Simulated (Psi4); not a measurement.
# TPSSh/cc-pVTZ run of AsH3 (arsine)

What is the vertical singlet–triplet gap of AsH3 (arsine) at TPSSh/cc-pVTZ? 

Program for the calculation: Psi4 1.11.

**Experimental background.**

From NIST CCCBDB, for the gas: dipole moment 0.2 D.

The results are compared with them further down.

### Step 1. The structure to begin with

AsH3 has 4 atoms, charge 0, and is taken as a singlet. SMILES: `[AsH3]`. Geometry: relaxed at PBE0-D4/def2-TZVP.

Bond lengths: As1–H2 1.522 Å, As1–H3 1.522 Å, As1–H4 1.522 Å. Angles: H2–As1–H3 92.0°, H2–As1–H4 92.0°, H3–As1–H4 92.0°.

### Step 2. Energy and gradient at TPSSh/cc-pVTZ

The input, run.py:

```python
import psi4

psi4.set_memory('1600 MB')
psi4.set_num_threads(1)
psi4.core.set_output_file('psi4.out', False)

molecule = psi4.geometry("""
0 1
As    -0.40780290     0.92143046    -0.65384524
H      0.66121517     1.19109438     2.00197586
H     -2.01822750    -1.33320178     0.11546227
H      1.76481523    -0.77951203    -1.46359288
units au
symmetry c1
no_reorient
no_com
""")

psi4.set_options({
    'basis': 'cc-pVTZ',
    'puream': True,
    'e_convergence': 1e-09,
    'd_convergence': 1e-08,
    'scf_type': 'pk',
    'dft_radial_points': 99,
    'dft_spherical_points': 590,
})

e, wfn = psi4.gradient('TPSSH', return_wfn=True)
print('gradient / Eh bohr^-1')
print(e.np.round(6))
print(f'energy = {wfn.energy():.10f} Eh')
```

Command:

```
python run.py
```

psi4.out:

```text
[...]
  Running in c1 symmetry.
[...]
  Nuclear repulsion =   35.153177912119602
[...]
  Multiplicity = 1
[...]
  Nalpha       = 18
  Nbeta        = 18
[...]
    Number of basis functions: 85
[...]
   @RKS iter   1: -2236.57309517181830   -1.94035e+00   2.47922e-02 ADIIS/DIIS
[...]
   @RKS iter   9: -2237.66024198280047   -1.81899e-12   3.03836e-09 DIIS
[...]
    Orbital Energies [Eh]
    ---------------------
    Doubly Occupied:
       1A   -425.579386     2A    -53.632957     3A    -47.891230
       4A    -47.891229     5A    -47.889814     6A     -6.922732
       7A     -4.973949     8A     -4.973949     9A     -4.968985
      10A     -1.574965    11A     -1.574965    12A     -1.571219
      13A     -1.571219    14A     -1.569144    15A     -0.618275
      16A     -0.356459    17A     -0.356455    18A     -0.268048
[...]
  @RKS Final Energy: -2237.66024198280047
   => Energetics <=
    Nuclear Repulsion Energy =             35.1531779121196024
    One-Electron Energy =               -3185.8816143913009000
    Two-Electron Energy =                 988.9137667017524791
    DFT Exchange-Correlation Energy =     -75.8455722053717523
    Empirical Dispersion Energy =           0.0000000000000000
    VV10 Nonlocal Energy =                  0.0000000000000000
    Total Energy =                      -2237.6602419828004713
[...]
 Multipole Moments:
 ------------------------------------------------------------------------------------
     Multipole            Electronic (a.u.)      Nuclear  (a.u.)        Total (a.u.)
 ------------------------------------------------------------------------------------
 L = 1.  Multiply by 2.5417464519 to convert [e a0] to [Debye]
 Dipole X            :         13.0959601          -13.0496928            0.0462673
 Dipole Y            :        -29.5901751           29.4855857           -0.1045894
 Dipole Z            :         20.9972582          -20.9230477            0.0742106
 Magnitude           :                                                    0.1363335
[...]
  -Total Gradient:
     Atom            X                  Y                   Z
    ------   -----------------  -----------------  -----------------
       1       -0.000175378396     0.000372475812    -0.000262412662
       2        0.000089076381    -0.000021530173     0.000209314783
       3       -0.000088686766    -0.000186074275     0.000079789332
       4        0.000172431273    -0.000159240415    -0.000030577247
[...]
```

Standard output:

```text
gradient / Eh bohr^-1
[[-1.75e-04  3.72e-04 -2.62e-04]
 [ 8.90e-05 -2.20e-05  2.09e-04]
 [-8.90e-05 -1.86e-04  8.00e-05]
 [ 1.72e-04 -1.59e-04 -3.10e-05]]
energy = -2237.6602419828 Eh
```

Run time: 2 min. Hardware: 1 thread of Intel Xeon Platinum 8259CL at 2.50GHz (Skylake/Cascade Lake), shared host; peak memory 1.8 GiB.

### Step 3. The triplet: the energy at UTPSSh/cc-pVTZ

The input, input.json:

```json
{
 "schema_name": "qcschema_input",
 "schema_version": 1,
 "molecule": {
  "schema_name": "qcschema_molecule",
  "schema_version": 2,
  "symbols": ["As", "H", "H", "H"],
  "geometry": [-0.4078029, 0.92143046, -0.65384524, 0.66121517, 1.19109438, 2.00197586, -2.0182275, -1.33320178, 0.11546227, 1.76481523, -0.77951203, -1.46359288],
  "molecular_charge": 0,
  "molecular_multiplicity": 3,
  "fix_symmetry": "c1",
  "fix_com": true,
  "fix_orientation": true
 },
 "driver": "energy",
 "model": {
  "method": "tpssh",
  "basis": "cc-pVTZ"
 },
 "keywords": {
  "reference": "uks",
  "puream": true,
  "e_convergence": 1e-09,
  "d_convergence": 1e-08,
  "scf_type": "pk",
  "dft_radial_points": 99,
  "dft_spherical_points": 590,
  "maxiter": 100,
  "scf_properties": ["LOWDIN_CHARGES", "DIPOLE", "WIBERG_LOWDIN_INDICES"]
 }
}
```

Command:

```
psi4 --qcschema input.json -n 1 --memory 1600MB
```

stdout:

```text
[...]
  Running in c1 symmetry.
[...]
  Nuclear repulsion =   35.153177912119602
[...]
  Multiplicity = 3
[...]
  Nalpha       = 19
  Nbeta        = 17
[...]
    Number of basis functions: 85
[...]
   @UKS iter   1: -2236.47962603539418   -1.84688e+00   2.38192e-02 DIIS/ADIIS
[...]
   @UKS iter  24: -2237.44432340433877   -4.09273e-12   2.21531e-09 DIIS
[...]
   @S^2 Observed:                2.007168303E+00
[...]
    Orbital Energies [Eh]
    ---------------------
    Alpha Occupied:
       1A   -425.626217     2A    -53.677070     3A    -47.937271
       4A    -47.935410     5A    -47.933669     6A     -6.970638
       7A     -5.026100     8A     -5.020695     9A     -5.014791
      10A     -1.625653    11A     -1.625211    12A     -1.621518
      13A     -1.616266    14A     -1.615309    15A     -0.658944
      16A     -0.385871    17A     -0.385643    18A     -0.343546
      19A     -0.069067
    Alpha Virtual:
      20A     -0.029805    21A      0.008390    22A      0.161685
      23A      0.162627    24A      0.166649    25A      0.196267
[...]
  @UKS Final Energy: -2237.44432340433877
   => Energetics <=
    Nuclear Repulsion Energy =             35.1531779121196024
    One-Electron Energy =               -3184.2070262607676341
    Two-Electron Energy =                 987.4516382372613634
    DFT Exchange-Correlation Energy =     -75.8421132929520923
    Empirical Dispersion Energy =           0.0000000000000000
    VV10 Nonlocal Energy =                  0.0000000000000000
    Total Energy =                      -2237.4443234043387747
  UHF NO Occupations:
  HONO-2 :   17  A 1.9983766
  HONO-1 :   18  A 1.0000000
[...]
 Multipole Moments:
 ------------------------------------------------------------------------------------
     Multipole            Electronic (a.u.)      Nuclear  (a.u.)        Total (a.u.)
 ------------------------------------------------------------------------------------
 L = 1.  Multiply by 2.5417464519 to convert [e a0] to [Debye]
 Dipole X            :         13.0054247          -13.0496928           -0.0442681
 Dipole Y            :        -29.4639841           29.4855857            0.0216017
 Dipole Z            :         20.8967494          -20.9230477           -0.0262983
 Magnitude           :                                                    0.0558381
[...]
```

The result, in JSON:

```text
{
 "driver": "energy",
 "model": {
  "method": "tpssh",
  "basis": "cc-pVTZ"
 },
 "success": true,
 "return_result": -2237.444323404339,
 "properties": {
  "calcinfo_nbasis": 85,
  "calcinfo_nmo": 85,
  "calcinfo_nalpha": 19,
  "calcinfo_nbeta": 17,
  "calcinfo_natom": 4,
  "nuclear_repulsion_energy": 35.1531779121196,
  "return_energy": -2237.444323404339,
  "scf_one_electron_energy": -3184.2070262607676,
  "scf_two_electron_energy": 987.4516382372614,
  "scf_xc_energy": -75.84211329295209,
  "scf_dipole_moment": [-0.04426807947194611, 0.021601677438283673, -0.02629829052336774],
  "scf_total_energy": -2237.444323404339,
  "scf_iterations": 24
 }
}
```

It took 2.5 min on 1 thread of Intel Xeon Platinum 8259CL at 2.50GHz (Skylake/Cascade Lake), shared host; peak memory 1.8 GiB.

### Step 4. What came out

At TPSSh/cc-pVTZ:

| quantity | value |
| --- | --- |
| singlet: total energy | -2237.66024 Eh |
| singlet: dipole moment | 0.35 D |
| singlet: HOMO energy | -7.29 eV |
| singlet: LUMO energy | 0.17 eV |
| singlet: HOMO–LUMO gap | 7.47 eV |
| singlet: largest force on an atom | 0.025 eV/Å |
| triplet: total energy | -2237.44432 Eh |
| triplet: dipole moment | 0.14 D |
| triplet: HOMO energy (highest over α and β) | -1.88 eV |
| triplet: ⟨S²⟩ | 2.007 |
| vertical energy of the triplet above the singlet | 5.875 eV |

What this shows: At this shape the triplet lies 5.88 eV (135 kcal/mol) above the singlet. At TPSSh/cc-pVTZ: The measured dipole moment is 0.20 D (NIST CCCBDB); the computed value is 0.15 D (73 %) too high.
